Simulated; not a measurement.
# ZnO (P6_3/mmc): scan of the energy under strain

What does a strain cost in ZnO (P6_3/mmc)? Aim: a scan of the energy under strain, for ZnO (P6_3/mmc), run from a script.

Program: an electronic-structure code, driven from Python. Level of theory: DFT LDA, plane waves, PAW. These are calculated values, not measurements.

## Step 1: Starting point

Symmetry: P6_3/mmc, No. 194, hexagonal system. Conventional cell: a = 3.288 Å, b = 3.288 Å, c = 7.130 Å, α = 90.00°, β = 90.00°, γ = 120.00°. Zn (site symmetry -6m2) is surrounded by 3 O at 1.90 Å. O (site symmetry -6m2) has 3 Zn at 1.90 Å as nearest neighbours.

No structure file is read: the coordinates are typed or built in the script.

## Step 2: Script

strain.py

```python
"""Energy of ZnO under rhombohedral strain, ions carried with the cell."""

import dft as az
import numpy as np
from tabulate import tabulate

VECTORS = np.array([
    [3.28796716, 0.0, 0.0],
    [-1.64398358, 2.84746309, 0.0],
    [0.0, 0.0, 7.13044135],
])
SITES = [
    ("Zn", (0.0, 0.0, 0.75)),
    ("Zn", (0.0, 0.0, 0.25)),
    ("O", (1 / 3, 2 / 3, 0.25)),
    ("O", (2 / 3, 1 / 3, 0.75)),
]


def on_lattice(cell):
    crystal = az.Crystal(lattice=az.Lattice.of(cell))
    for symbol, position in SITES:
        crystal = crystal.atom(symbol, position)
    return crystal


def main() -> None:
    # clamped ions: the fractional positions stay as typed
    values = np.linspace(-0.03, 0.03, 5)
    energies = []
    for d in values:
        strain = d / 2 * (np.ones((3, 3)) - np.eye(3))
        cell = VECTORS @ (np.eye(3) + strain)
        setup = (
            on_lattice(cell).calculation()
            .functional("LDA")
            .occupations("fermi_dirac", width=0.02)
            .basis(520)
            .kpoints(12, 12, 4)
        )
        rep = setup.run(threads=1, pin="off").report
        energies.append(rep["free_energy_ev"] / len(SITES))
        print(f"d = {d:+.4f}  F = {energies[-1]:.5f} eV/atom")
    energies = np.array(energies)

    print(tabulate(zip(values, 1000 * (energies - energies.min())), headers=["strain", "dE (meV/atom)"], floatfmt=".3f"))
    curvature = 2 * np.polyfit(values, energies, 3)[1]
    volume = abs(np.linalg.det(VECTORS)) / len(SITES)
    print(f"d2E/dd2 over the volume: {curvature / volume * 160.21766:.1f} GPa")


if __name__ == "__main__":
    main()
```

## Step 3: The calls as engine input

The package turns the script's settings into the engine's input (first run):

```yaml
crystal:
  lattice:
    - [3.28796716, -0.0493195074, -0.0493195074]
    - [-1.68669552635, 2.8721228437, -0.018052192650000003]
    - [-0.10695662025, -0.10695662025, 7.13044135]
  atoms:
    - { symbol: Zn, position: [0.0, 0.0, 0.75] }
    - { symbol: Zn, position: [0.0, 0.0, 0.25] }
    - { symbol: O, position: [0.3333333333333333, 0.6666666666666666, 0.25] }
    - { symbol: O, position: [0.6666666666666666, 0.3333333333333333, 0.75] }
basis:
  ecutwfc: 520.0
kpoints:
  mp_grid:
    grid: [12, 12, 4]
hamiltonian:
  xc: lda
scf:
  occupations:
    method: fermi_dirac
    width: 0.02
```

## Step 4: Running it

Run with:

```console
$ python strain.py
```

Output:

```text
d = -0.0300  F = -1900.63307 eV/atom
d = -0.0150  F = -1900.63620 eV/atom
d = +0.0000  F = -1900.63725 eV/atom
d = +0.0150  F = -1900.63618 eV/atom
d = +0.0300  F = -1900.63294 eV/atom
  strain    dE (meV/atom)
--------  ---------------
  -0.030            4.181
  -0.015            1.054
   0.000            0.000
   0.015            1.071
   0.030            4.314
d2E/dd2 over the volume: 90.6 GPa
```

Wall time 99 s (1 thread of Arm Neoverse V2, shared host); peak memory 0.72 GiB.

## Step 5: Inputs of later runs

The engine's inputs for some of the other runs:

Run 2, against run 1:

```diff
@@ -3,3 +3,3 @@
-    - [3.28796716, -0.0493195074, -0.0493195074]
-    - [-1.68669552635, 2.8721228437, -0.018052192650000003]
-    - [-0.10695662025, -0.10695662025, 7.13044135]
+    - [3.28796716, -0.0246597537, -0.0246597537]
+    - [-1.665339553175, 2.85979296685, -0.009026096325000002]
+    - [-0.053478310125, -0.053478310125, 7.13044135]
```

Run 4, against run 1:

```diff
@@ -3,3 +3,3 @@
-    - [3.28796716, -0.0493195074, -0.0493195074]
-    - [-1.68669552635, 2.8721228437, -0.018052192650000003]
-    - [-0.10695662025, -0.10695662025, 7.13044135]
+    - [3.28796716, 0.0246597537, 0.0246597537]
+    - [-1.622627606825, 2.83513321315, 0.009026096325000002]
+    - [0.053478310125, 0.053478310125, 7.13044135]
```

Run 5, against run 1:

```diff
@@ -3,3 +3,3 @@
-    - [3.28796716, -0.0493195074, -0.0493195074]
-    - [-1.68669552635, 2.8721228437, -0.018052192650000003]
-    - [-0.10695662025, -0.10695662025, 7.13044135]
+    - [3.28796716, 0.0493195074, 0.0493195074]
+    - [-1.60127163365, 2.8228033363000002, 0.018052192650000003]
+    - [0.10695662025, 0.10695662025, 7.13044135]
```

## Step 6: The engine's runs

One row for each of the 5 runs:

```tsv
run	strain	energy from run 3 (meV/atom)	SCF cycles	CPU time (s)
1	-0.030	4.18	8	23
2	-0.015	1.05	8	24
3	0.000	0.00	8	4.7
4	0.015	1.07	8	23
5	0.030	4.31	8	23
```

## Step 7: What came out

```
                  quantity          value
curvature under the strain       90.6 GPa
             runs compared              5
           range of energy  4.31 meV/atom
      lowest point, strain          0.000
```

In words: Against the unstrained cell the energy per atom changes by +4.18 meV at one end of the scan and +4.31 meV at the other, and its second derivative over the volume is 90.6 GPa. Notes:
- The curvature belongs to this strain pattern and to the cell's stress; it equals a single elastic constant only for simple patterns.
- This cell is a computed structure, which may not be the phase found in nature.
- The ions keep their fractional positions (clamped ions).
